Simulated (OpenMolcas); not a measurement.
**Pt⁵⁺ among point charges: CASSCF and CASPT2 levels and susceptibility**

How does a field of 4 point charges split the states of Pt⁵⁺, and what χT follows?

Program: OpenMolcas 26.06. Level of theory: state-averaged CASSCF and CASPT2, spin-orbit coupling by RASSI with atomic mean-field integrals. These are calculated values, not measurements, unless marked.

## (1) Starting point

* Species: Pt⁵⁺ (platinum, Z = 78, 73 electrons)
* Basis: ANO-RCC-VDZP [7s6p4d2f], 59 functions
* Scalar Hamiltonian: DKH2, point nucleus
* Inactive shells: 1s 2s 2p 3s 3p 3d 4s 4p 4d 4f 5s 5p
* Active space: 5 electrons in 5 orbitals (5d)
* Some configurations of this space: 5d⁵
* Orbitals: optimised for each spin and parity, averaged over all roots

Outer shells as boxes (Hund's rule):

5d5
```
5d [↑ ][↑ ][↑ ][↑ ][↑ ]
```

The ion sits among 4 point charges of -1 e arranged as a tetrahedron (Td), 2.09 Å from the ion.

Each step is its own input file, run in one work folder so that later steps find the files of earlier ones. Labels, J, g values, rates, χT and fits are worked out afterwards by a script from the matrices that RASSI stores.

## (2) GATEWAY and SEWARD: basis and integrals

The input, a.inp:

```
&GATEWAY
Coord
1

Pt 0.0 0.0 0.0
Basis=ANO-RCC-VDZP
Group=NoSym
NoMove
AngMom=0.0 0.0 0.0
AMFI
XField
4 Angstrom 0
1.206662 1.206662 1.206662 -1.000000
1.206662 -1.206662 -1.206662 -1.000000
-1.206662 1.206662 -1.206662 -1.000000
-1.206662 -1.206662 1.206662 -1.000000
&SEWARD
```

Started as:

```sh
> OMP_NUM_THREADS=1 MOLCAS_MEM=1689 MOLCAS_PROJECT=a pymolcas a.inp > a.log
```

Standard output:

```text
Basis set label: PT.ANO-RCC...7S6P4D2F.

      Electronic valence basis set:
      ------------------
      Associated Effective Charge  78.000000 au
      Associated Actual Charge     78.000000 au
      Nuclear Model: Point charge

      Shell  nPrim  nBasis  Cartesian Spherical Contaminant
         s      24       7        X
         p      21       6        X
         d      15       4                 X
         f      11       2                 X
                  Relativistic Douglas-Kroll-Hess integrals:
                    - DKH order of Hamiltonian: 2
                    - DKH order of Properties : 0
                  Atomic mean-field integrals
```

## (3) CASSCF: sextets, 1 root

The input, a.inp:

```
&RASSCF
FileOrb=start.orb
Symmetry=1
Spin=6
nActEl=5 0 0
Inactive=34
Ras2=5
CIRoot=1 1 1
SDav=1
CIMx=300
Iter=120 100
PrWF=0.3
OrbListing=Nothing
MaxOrb=0
>>> COPY $Project.JobIph JOB001
```

Started as:

```sh
> OMP_NUM_THREADS=1 MOLCAS_MEM=1689 MOLCAS_PROJECT=a pymolcas a.inp > a.log
```

start.orb holds the contracted functions of the basis, ordered by shell, or the orbitals of the step before.

Standard output:

```text
Wave function specifications:
      -----------------------------

      Number of closed shell electrons          68
      Number of electrons in active shells       5
      Max number of holes in RAS1 space          0
      Max nr of electrons in RAS3 space          0
      Number of inactive orbitals               34
      Number of active orbitals                  5
      Number of secondary orbitals              20
      Spin quantum number                      2.5
      State symmetry                             1
Orbital specifications:
      -----------------------

      Symmetry species                           1
                                                 a
      Frozen orbitals                            0
      Inactive orbitals                         34
      Active orbitals                            5
      RAS1 orbitals                              0
      RAS2 orbitals                              5
      RAS3 orbitals                              0
      Secondary orbitals                        20
      Deleted orbitals                           0
      Number of basis functions                 59
      Number of CSFs                             1
      Number of root(s) required                 1
      Iter CI   SX   CI       RASSCF       Energy    max ROT     max BLB   max BLB  Level Ln srch  Step   QN
          iter iter root      energy       change     param      element    value   shift minimum  type update
 Nr of preliminary CI iterations:   1
      Total energies have been shifted. Add               -18000.00 au
        1   1    7    1  -394.68958264    0.00E+00   2.17E-01*  38  51 1  5.08E-01*  0.00   0.00    SX    NO
        2   1    6    1  -395.34570886   -6.56E-01* -1.60E-02   33  46 1  1.56E-01*  0.00   0.00    SX    NO
        3   1    5    1  -395.36978983   -2.41E-02*  9.38E-03   25  54 1  3.48E-02*  0.00   0.00    SX    NO
        4   1    5    1  -395.37101982   -1.23E-03*  3.82E-03   34  47 1  1.40E-02*  0.00   0.00    SX    NO
        5   1    5    1  -395.37122328   -2.03E-04*  1.20E-03   25  54 1  5.68E-03*  0.00   0.70    QN   YES
        6   1    4    1  -395.37126797   -4.47E-05*  1.38E-05   25  54 1  6.06E-05   0.00   1.01    QN   YES
        7   1    3    1  -395.37126798   -5.10E-09   9.40E-07   33  46 1  6.21E-06   0.00   1.07    QN   YES
      Convergence after  7 iterations
        8   1    3    1  -395.37126798    2.18E-11   9.40E-07   34  47 1  3.50E-07   0.00   1.07    QN   YES
      Natural orbitals and occupation numbers for root  1
      sym 1:   1.000000   1.000000   1.000000   1.000000   1.000000
::    RASSCF root number  1 Total energy: -18395.37126798
```

## (4) Reference wave functions, quartets, 24 roots

The input, a.inp:

```
&RASSCF
FileOrb=start.orb
Symmetry=1
Spin=4
nActEl=5 0 0
Inactive=34
Ras2=5
CIRoot=24 24 1
SDav=24
CIMx=300
Iter=120 100
PrWF=0.3
OrbListing=Nothing
MaxOrb=0
>>> COPY $Project.JobIph JOB002
```

Started as:

```sh
> OMP_NUM_THREADS=1 MOLCAS_MEM=1689 MOLCAS_PROJECT=a pymolcas a.inp > a.log
```

Standard output (excerpt; [...] marks lines left out):

```text
[...]
      Number of active orbitals                  5
[...]
      Spin quantum number                      1.5
[...]
      Active orbitals                            5
[...]
      Number of CSFs                            24
      Number of root(s) required                24
[...]
      Convergence after  7 iterations
[...]
      Natural orbitals and occupation numbers for root  1
      sym 1:   1.268020   0.735251   1.130794   0.867954   0.997981
      Natural orbitals and occupation numbers for root  2
      sym 1:   0.939471   0.668153   1.335102   1.063187   0.994087
      Natural orbitals and occupation numbers for root  3
      sym 1:   1.084936   0.989771   1.313535   0.694897   0.916861
::    RASSCF root number  1 Total energy: -18395.23568933
::    RASSCF root number  2 Total energy: -18395.23568933
::    RASSCF root number  3 Total energy: -18395.23568933
[...]
::    RASSCF root number 21 Total energy: -18395.14426113
::    RASSCF root number 22 Total energy: -18395.14418524
::    RASSCF root number 23 Total energy: -18395.14418524
::    RASSCF root number 24 Total energy: -18395.14418524
```

## (5) Reference wave functions, doublets, 75 roots

The input, a.inp:

```
&RASSCF
FileOrb=start.orb
Symmetry=1
Spin=2
nActEl=5 0 0
Inactive=34
Ras2=5
CIRoot=75 75 1
SDav=75
CIMx=300
Iter=120 100
PrWF=0.3
OrbListing=Nothing
MaxOrb=0
>>> COPY $Project.JobIph JOB003
```

Standard output (excerpt; [...] marks lines left out):

```text
[...]
      Number of active orbitals                  5
[...]
      Spin quantum number                      0.5
[...]
      Active orbitals                            5
[...]
      Number of CSFs                            75
      Number of root(s) required                75
[...]
      Convergence after  7 iterations
[...]
      Natural orbitals and occupation numbers for root  1
      sym 1:   1.245466   1.257104   0.749781   0.762860   0.984789
      Natural orbitals and occupation numbers for root  2
      sym 1:   1.256009   1.250490   0.993368   0.752995   0.747138
      Natural orbitals and occupation numbers for root  3
      sym 1:   1.263372   1.232392   0.761254   0.973610   0.769371
::    RASSCF root number  1 Total energy: -18395.17624037
::    RASSCF root number  2 Total energy: -18395.17624037
::    RASSCF root number  3 Total energy: -18395.17624037
[...]
::    RASSCF root number 27 Total energy: -18395.13013055
::    RASSCF root number 28 Total energy: -18395.13013055
::    RASSCF root number 29 Total energy: -18395.12989903
::    RASSCF root number 30 Total energy: -18395.12989903
```

## (6) RASSI: spin-orbit coupling between the states

The input, a.inp:

```
&RASSI
NrOfJobIphs=3 1 24 75
1
1 2 3 4 5 6 7 8 9 10 11 12 13 14 15 16 17 18 19 20 21 22 23 24
1 2 3 4 5 6 7 8 9 10 11 12 13 14 15 16 17 18 19 20 21 22 23 24 25 26 27
28 29 30 31 32 33 34 35 36 37 38 39 40 41 42 43 44 45 46 47 48 49 50 51
52 53 54 55 56 57 58 59 60 61 62 63 64 65 66 67 68 69 70 71 72 73 74 75
IphNames
JOB001
JOB002
JOB003
EJob
SpinOrbit
DIPRint=1.0
SOCoupling=1000.0
Subsets=2
Property=9
'ANGMOM' 1 'ANGMOM' 2 'ANGMOM' 3 'MLTPL  1' 1 'MLTPL  1' 2 'MLTPL  1' 3
'AMFI' 1 'AMFI' 2 'AMFI' 3
SOProperty=3
'ANGMOM' 1 'ANGMOM' 2 'ANGMOM' 3
```

Standard output:

```text
SPIN-FREE ENERGIES:
  (Shifted by EMIN (a.u.) =     -18395.3712679761)

 SF State       Relative EMIN(au)   Rel lowest level(eV)    D:o, cm**(-1)      L_eff

     1             0.0000000000        0.0000000000              0.0000         0.0
     2             0.1355786482        3.6892829625          29756.0738         3.9
     3             0.1355786482        3.6892829625          29756.0738         3.9
     4             0.1355786482        3.6892829625          29756.0738         3.9
     5             0.1366605468        3.7187229243          29993.5231         4.0
     6             0.1366605468        3.7187229243          29993.5231         4.0
     7             0.1366605468        3.7187229243          29993.5231         4.0
     8             0.1367060851        3.7199620829          30003.5176         4.0
     9             0.1367996846        3.7225090565          30024.0604         4.0
    10             0.1367996846        3.7225090565          30024.0604         4.0
    11             0.1613847174        4.3915018797          35419.8514         1.2
    12             0.1613847174        4.3915018797          35419.8514         1.2
    13             0.1613847174        4.3915018797          35419.8514         1.2
    14             0.1674861110        4.5575292575          36758.9525         2.0
    15             0.1674861110        4.5575292575          36758.9525         2.0
    16             0.1674861110        4.5575292575          36758.9525         2.0
    17             0.1677230181        4.5639758275          36810.9476         2.0
    18             0.1677230181        4.5639758275          36810.9476         2.0
    26             0.1950276089        5.3069715955          42803.6126         5.9
    27             0.1950276089        5.3069715955          42803.6126         5.9
    28             0.1950276089        5.3069715955          42803.6126         5.9
    29             0.1956606318        5.3241970240          42942.5450         5.9
    30             0.1956662404        5.3243496430          42943.7760         6.0
    31             0.1956662404        5.3243496430          42943.7760         6.0
    32             0.1956662404        5.3243496430          42943.7760         6.0
    33             0.1961485849        5.3374749058          43049.6384         6.0
    34             0.1961485849        5.3374749058          43049.6384         6.0
    35             0.1961485849        5.3374749058          43049.6384         6.0
    36             0.1963551531        5.3430959133          43094.9749         6.0
    37             0.1963770579        5.3436919729          43099.7824         6.0
    38             0.1963770579        5.3436919729          43099.7824         6.0
    39             0.2200365990        5.9875008828          48292.4514         2.5
    40             0.2200365990        5.9875008828          48292.4514         2.5
    41             0.2200365990        5.9875008828          48292.4514         2.5
    42             0.2232278245        6.0743385542          48992.8445         2.2
    43             0.2232278245        6.0743385542          48992.8445         2.2
    19             0.2261790268        6.1546448595          49640.5585         3.0
    20             0.2270068462        6.1771709714          49822.2439         3.0
    21             0.2270068462        6.1771709714          49822.2439         3.0
    22             0.2270068462        6.1771709714          49822.2439         3.0
Eigenvalues of complex Hamiltonian:
   -----------------------------------
  (Shifted by EMIN (a.u.) =     -18395.3712679761)

 SO State       Relative EMIN(au)   Rel lowest level(eV)    D:o, cm**(-1)     J-value

     1            -0.0264617352        0.0000000000              0.0000         1.4
     2            -0.0264617352        0.0000000000              0.0000         2.4
     3            -0.0264617352        0.0000000000              0.0000         1.9
     4            -0.0264617352        0.0000000000              0.0000         2.0
     5            -0.0263447197        0.0031841541             25.6819         2.0
     6            -0.0263447197        0.0031841541             25.6819         2.0
     7             0.0712956567        2.6601141505          21455.2676         1.9
     8             0.0712956567        2.6601141505          21455.2676         1.9
     9             0.0712956567        2.6601141505          21455.2676         2.1
    10             0.0712956567        2.6601141505          21455.2676         2.0
    11             0.0754770150        2.7738947063          22372.9696         2.0
    12             0.0754770150        2.7738947063          22372.9696         2.0
    13             0.1050524016        3.5786819731          28864.0167         2.8
    14             0.1050524016        3.5786819731          28864.0167         2.8
    15             0.1055292463        3.5916575788          28968.6720         2.9
    16             0.1055292463        3.5916575787          28968.6720         2.7
    17             0.1055292463        3.5916575787          28968.6720         2.6
    18             0.1055292463        3.5916575788          28968.6720         2.8
    19             0.1064483336        3.6166672168          29170.3883         2.8
    20             0.1064483336        3.6166672168          29170.3883         2.8
    21             0.1101942298        3.7185982474          29992.5175         3.1
    22             0.1101942298        3.7185982473          29992.5175         3.0
    23             0.1101942298        3.7185982473          29992.5175         3.0
    24             0.1101942298        3.7185982474          29992.5175         3.1
    25             0.1118471822        3.7635773734          30355.2987         4.4
    26             0.1118471822        3.7635773734          30355.2987         4.4
    27             0.1119257243        3.7657146117          30372.5367         4.4
    28             0.1119257243        3.7657146118          30372.5367         4.3
    29             0.1119257243        3.7657146117          30372.5367         4.3
    30             0.1119257243        3.7657146118          30372.5367         4.3
    31             0.1119987706        3.7677023034          30388.5685         4.2
    32             0.1119987706        3.7677023034          30388.5685         4.2
    33             0.1144478188        3.8343443009          30926.0724         3.7
    34             0.1144478188        3.8343443009          30926.0724         3.7
    35             0.1144478188        3.8343443008          30926.0724         2.9
    36             0.1144478188        3.8343443008          30926.0724         2.9
    37             0.1165740651        3.8922024101          31392.7296         2.4
    38             0.1165740651        3.8922024101          31392.7296         2.4
    39             0.1178962863        3.9281818800          31682.9235         2.8
    40             0.1178962863        3.9281818801          31682.9235         2.8
    41             0.1178962863        3.9281818801          31682.9235         2.8
Weights of the five most important spin-orbit-free states for each spin-orbit state.

 SO State  Total energy (au)           Spin-free states, spin, and weights
 -------------------------------------------------------------------------------------------------------
    1        -0.026462       1 2.5  0.8288   12 1.5  0.0510   13 1.5  0.0435   11 1.5  0.0397   42 0.5  0.0069
    2        -0.026462       1 2.5  0.8288   11 1.5  0.0488   13 1.5  0.0466   12 1.5  0.0387   43 0.5  0.0068
    3        -0.026462       1 2.5  0.8288   11 1.5  0.0577   13 1.5  0.0420   12 1.5  0.0344   42 0.5  0.0049
    4        -0.026462       1 2.5  0.8288   12 1.5  0.0547   13 1.5  0.0468   11 1.5  0.0327   43 0.5  0.0051
    5        -0.026345       1 2.5  0.8316   11 1.5  0.0450   13 1.5  0.0450   12 1.5  0.0450   18 1.5  0.0042
    6        -0.026345       1 2.5  0.8316   11 1.5  0.0450   12 1.5  0.0450   13 1.5  0.0450   17 1.5  0.0042
    7         0.071296      44 0.5  0.0738    1 2.5  0.0657    4 1.5  0.0594   42 0.5  0.0524   41 0.5  0.0498
    8         0.071296      44 0.5  0.0708    1 2.5  0.0657    4 1.5  0.0562   42 0.5  0.0536    3 1.5  0.0496
    9         0.071296      46 0.5  0.0681    1 2.5  0.0657    2 1.5  0.0546   43 0.5  0.0536    3 1.5  0.0527
   10         0.071296      46 0.5  0.0711    1 2.5  0.0657    3 1.5  0.0555    2 1.5  0.0551   40 0.5  0.0541
   11         0.075477      47 0.5  0.0870   48 0.5  0.0663   50 0.5  0.0663   49 0.5  0.0663    6 1.5  0.0651
   12         0.075477      47 0.5  0.0870   48 0.5  0.0663   49 0.5  0.0663   50 0.5  0.0663    7 1.5  0.0651
```

These steps took 24 s in all on 1 thread of Arm Neoverse V2, shared host.

States without spin-orbit coupling:

| state | degeneracy | E (cm-1) | free-ion L (%) |
| --- | --- | --- | --- |
| 6A1 | 1 | 0 | S (100) |
| 4T1 | 3 | 29756 | G (96) |
| 4T2 | 3 | 29994 | G (100) |
| 4A1 | 1 | 30004 | G (100) |
| 4E | 2 | 30024 | G (100) |
| 4T1 | 3 | 35420 | P (96) |
| 4T2 | 3 | 36759 | D (99) |
| 4E | 2 | 36811 | D (100) |
| 2T2 | 3 | 42804 | I (97) |
| 2A2 | 1 | 42943 | I (98) |
| 2T1 | 3 | 42944 | I (98) |
| 2T2 | 3 | 43050 | I (99) |
| 2A1 | 1 | 43095 | I (100) |
| 2E | 2 | 43100 | I (100) |
| 2T2 | 3 | 48292 | D (72) |
| 2E | 2 | 48993 | D (97) |
| 4A2 | 1 | 49641 | F (100) |
| 4T1 | 3 | 49822 | F (100) |
| 4T2 | 3 | 49839 | F (99) |
| 2T1 | 3 | 50114 | F (96) |
| 2A2 | 1 | 50325 | F (98) |
| 2T2 | 3 | 50650 | F (69) |
| 2T1 | 3 | 52924 | H (86) |
| 2E | 2 | 52974 | H (70) |

With spin-orbit coupling:

| E (cm-1) | Degeneracy | Label | 2S+1 | g |
| --- | --- | --- | --- | --- |
| 0.0 | 4 | Γ8 | 6 |  |
| 25.7 | 2 | Γ7 | 6 | 3.21 3.21 3.21 |
| 21455 | 4 | Γ8 | 4 |  |
| 22373 | 2 | Γ7 | 4 | 1.67 1.67 1.67 |
| 28864 | 2 | Γ6 | 4 | 2.38 2.38 2.38 |
| 28969 | 4 | Γ8 | 4 |  |
| 29170 | 2 | Γ7 | 4 | 2.82 2.82 2.82 |
| 29993 | 4 | Γ8 | 4 |  |
| 30355 | 2 | Γ6 | 4 | 4.42 4.42 4.42 |
| 30373 | 4 | Γ8 | 4 |  |
| 30389 | 2 | Γ7 | 4 | 3.99 3.99 3.99 |
| 30926 | 4 | Γ8 | 4 |  |
| 31393 | 2 | Γ7 | 4 | 1.84 1.84 1.84 |
| 31683 | 4 | Γ8 | 4 |  |
| 31710 | 2 | Γ6 | 4 | 4.06 4.06 4.06 |
| 32080 | 4 | Γ8 | 4 |  |
| 32432 | 4 | Γ8 | 4 |  |
| 34998 | 2 | Γ6 | 4 | 1.87 1.87 1.87 |
| 38739 | 2 | Γ7 | 4 | 3.89 3.89 3.89 |
| 39389 | 4 | Γ8 | 4 |  |
| 39775 | 2 | Γ6 | 4 | 3.02 3.02 3.02 |
| 41701 | 2 | Γ7 | 4 | 2.13 2.13 2.13 |
| 41709 | 4 | Γ8 | 4 |  |
| 44122 | 4 | Γ8 | 2 |  |

The table of states holds 24 of 43 computed; the rest, higher up, is left out. Principal g values are given for doublets only; a zero marks a field direction without first-order Zeeman splitting.

Powder χT (cm³ K/mol): 2.67 at 2 K, 2.92 at 5 K, 3.29 at 10 K, 3.70 at 20 K, 3.97 at 50 K, 4.03 at 100 K, 4.04 at 150 K, 4.04 at 200 K, 4.05 at 250 K, 4.05 at 300 K.

A ligand-field fit to the states below 45000 cm-1 gives 10Dq = -1292 cm-1, B = 975 cm-1 and C = 4047 cm-1 (C/B = 4.15), with a deviation of 14 cm-1.

Orbitals of the lowest block (energies include the constant potential of the surroundings):

| shell | space | energy (hartree) | mean occupation | ⟨r²⟩ (bohr²) |
| --- | --- | --- | --- | --- |
| 1s | inactive | -2891.6985 | 2.000 | 0.000375 |
| 2s | inactive | -515.1083 | 2.000 | 0.00612 |
| 2p | inactive | -448.8740 | 6.000 | 0.00512 |
| 3s | inactive | -124.6047 | 2.000 | 0.0398 |
| 3p | inactive | -104.8566 | 6.000 | 0.0407 |
| 3d | inactive | -82.3493 | 10.000 | 0.0340 |
| 4s | inactive | -29.2515 | 2.000 | 0.195 |
| 4p | inactive | -22.6239 | 6.000 | 0.220 |
| 4d | inactive | -14.1945 | 10.000 | 0.253 |
| 4f | inactive | -4.8353 | 14.000 | 0.316 |
| 5s | inactive | -5.8385 | 2.000 | 1.03 |
| 5p | inactive | -3.9409 | 6.000 | 1.31 |
| 5d | RAS2 |  | 5.000 | 2.15 |

(Part 1 of 2 ends here.)
